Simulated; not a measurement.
Molecular dynamics of AlAu

Input:

```yaml
accuracy: low
crystal:
  lattice:
    - [6.429114, 0.0, 0.0]
    - [0.0, 6.766354, 0.0]
    - [-0.356303, 0.0, 6.494968]
  atoms:
    - { symbol: Al, position: [0.9211, 0.375, 0.318] }
    - { symbol: Al, position: [0.0789, 0.125, 0.682] }
    - { symbol: Al, position: [0.5492, 0.375, 0.8215] }
    - { symbol: Al, position: [0.4508, 0.125, 0.1785] }
    - { symbol: Au, position: [0.3092, 0.375, 0.4737] }
    - { symbol: Au, position: [0.6908, 0.125, 0.5263] }
    - { symbol: Au, position: [0.1871, 0.375, 0.0076] }
    - { symbol: Au, position: [0.8129, 0.125, 0.9924] }
    - { symbol: Al, position: [0.9211, 0.875, 0.318] }
    - { symbol: Al, position: [0.0789, 0.625, 0.682] }
    - { symbol: Al, position: [0.5492, 0.875, 0.8215] }
    - { symbol: Al, position: [0.4508, 0.625, 0.1785] }
    - { symbol: Au, position: [0.3092, 0.875, 0.4737] }
    - { symbol: Au, position: [0.6908, 0.625, 0.5263] }
    - { symbol: Au, position: [0.1871, 0.875, 0.0076] }
    - { symbol: Au, position: [0.8129, 0.625, 0.9924] }
basis:
  ecutwfc: 420.0
kpoints:
  mp_grid: { grid: [2, 2, 2] }
hamiltonian:
  xc: pbesol
scf:
  occupations: { method: fermi_dirac, width: 0.24 }
  lower_state_search: "off"
md:
  timestep: 1.5
  n_steps: 250
  ensemble: nvt_langevin
  temperature: 2800.0
  initial_velocities: maxwell_boltzmann
  seed: 914945
  friction: 0.02
```

Run as:

```bash
$ dft run input.yaml --threads 2 --pin off --max-ram 5120MiB --backend cpu --events-out ev --progress --plain --runs-dir out
```

It starts from an unrelaxed structure (largest force component 0.17 eV/Å).

Output, in part (step lines):

```
md step     0: t =     0.00 fs  T =  2625.0 K  F+E_penalty+E_count = -108259.88164262 eV  E_kin = 5.428920 eV  (8 SCF iters)
md step     1: t =     1.50 fs  T =  2781.1 K  F+E_penalty+E_count = -108259.85419735 eV  E_kin = 5.751700 eV  (7 SCF iters)
md step     2: t =     3.00 fs  T =  2876.2 K  F+E_penalty+E_count = -108259.79653369 eV  E_kin = 5.948347 eV  (7 SCF iters)
md step     3: t =     4.50 fs  T =  3001.0 K  F+E_penalty+E_count = -108259.70944712 eV  E_kin = 6.206629 eV  (8 SCF iters)
md step     4: t =     6.00 fs  T =  3088.0 K  F+E_penalty+E_count = -108259.59380284 eV  E_kin = 6.386398 eV  (7 SCF iters)
md step     5: t =     7.50 fs  T =  3064.5 K  F+E_penalty+E_count = -108259.45297849 eV  E_kin = 6.337802 eV  (6 SCF iters)
md step     6: t =     9.00 fs  T =  3012.7 K  F+E_penalty+E_count = -108259.28391769 eV  E_kin = 6.230763 eV  (6 SCF iters)
md step     7: t =    10.50 fs  T =  2836.0 K  F+E_penalty+E_count = -108259.10012510 eV  E_kin = 5.865205 eV  (6 SCF iters)
[... lines left out ...]
md step   249: t =   373.50 fs  T =  3353.3 K  F+E_penalty+E_count = -108253.91079063 eV  E_kin = 6.935253 eV  (6 SCF iters)
md step   250: t =   375.00 fs  T =  3263.3 K  F+E_penalty+E_count = -108253.86847329 eV  E_kin = 6.749008 eV  (8 SCF iters)
```

The steps, from the saved trajectory:

| time (fs) | T (K) | potential energy less start (eV) |
| --- | --- | --- |
| 0 | 2625 | 0.000 |
| 12 | 2697 | 0.967 |
| 24 | 2451 | 2.505 |
| 36 | 2563 | 2.707 |
| 48 | 2529 | 2.267 |
| 60 | 2045 | 2.199 |
| 72 | 2371 | 2.797 |
| 84 | 2098 | 3.282 |
| 96 | 2014 | 3.533 |
| 108 | 3460 | 4.261 |
| 120 | 3380 | 4.522 |
| 132 | 2857 | 4.736 |
| 144 | 2766 | 5.147 |
| 156 | 2863 | 5.533 |
| 168 | 4028 | 4.484 |
| 180 | 3520 | 5.378 |
| 192 | 3130 | 6.662 |
| 204 | 3985 | 7.125 |
| 216 | 2762 | 6.822 |
| 228 | 2645 | 5.867 |
| 240 | 2422 | 6.138 |
| 252 | 2745 | 6.104 |
| 264 | 3171 | 5.634 |
| 276 | 3104 | 5.461 |
| 288 | 2869 | 6.289 |
| 300 | 2091 | 6.717 |
| 312 | 2873 | 5.487 |
| 324 | 3538 | 5.582 |
| 336 | 3549 | 6.192 |
| 348 | 4399 | 5.855 |
| 360 | 3645 | 5.897 |
| 372 | 3223 | 5.943 |

All steps were run. A run of 0.38 ps of so small a system gives no equilibrium averages. Limits of this set-up: coarse k mesh, low accuracy level.

Mean squared displacements from the first frame to the last, about the centre of mass: Al 0.58 Å², Au 0.38 Å².

Last frame:

```xyz
16
Lattice="6.4291 0.0000 0.0000 0.0000 6.7664 0.0000 -0.3563 0.0000 6.4950" Properties=species:S:1:pos:R:3
Al 6.387 2.176 2.645
Al -0.031 0.134 4.038
Al 3.829 2.912 4.900
Al 3.361 0.654 0.552
Au 2.001 3.190 3.096
Au 4.150 0.778 3.110
Au 1.733 2.488 0.544
Au 5.263 1.321 6.310
Al 5.775 6.358 1.458
Al 0.437 3.651 4.657
Al 4.309 5.666 5.122
Al 3.409 4.338 0.421
Au 1.663 6.049 2.554
Au 4.335 4.089 2.870
Au 1.530 6.196 -0.554
Au 5.768 3.885 6.964
```

Run time: 20 min on 2 threads of Arm Neoverse V2, with other jobs on the host, peak memory 0.9 GiB.
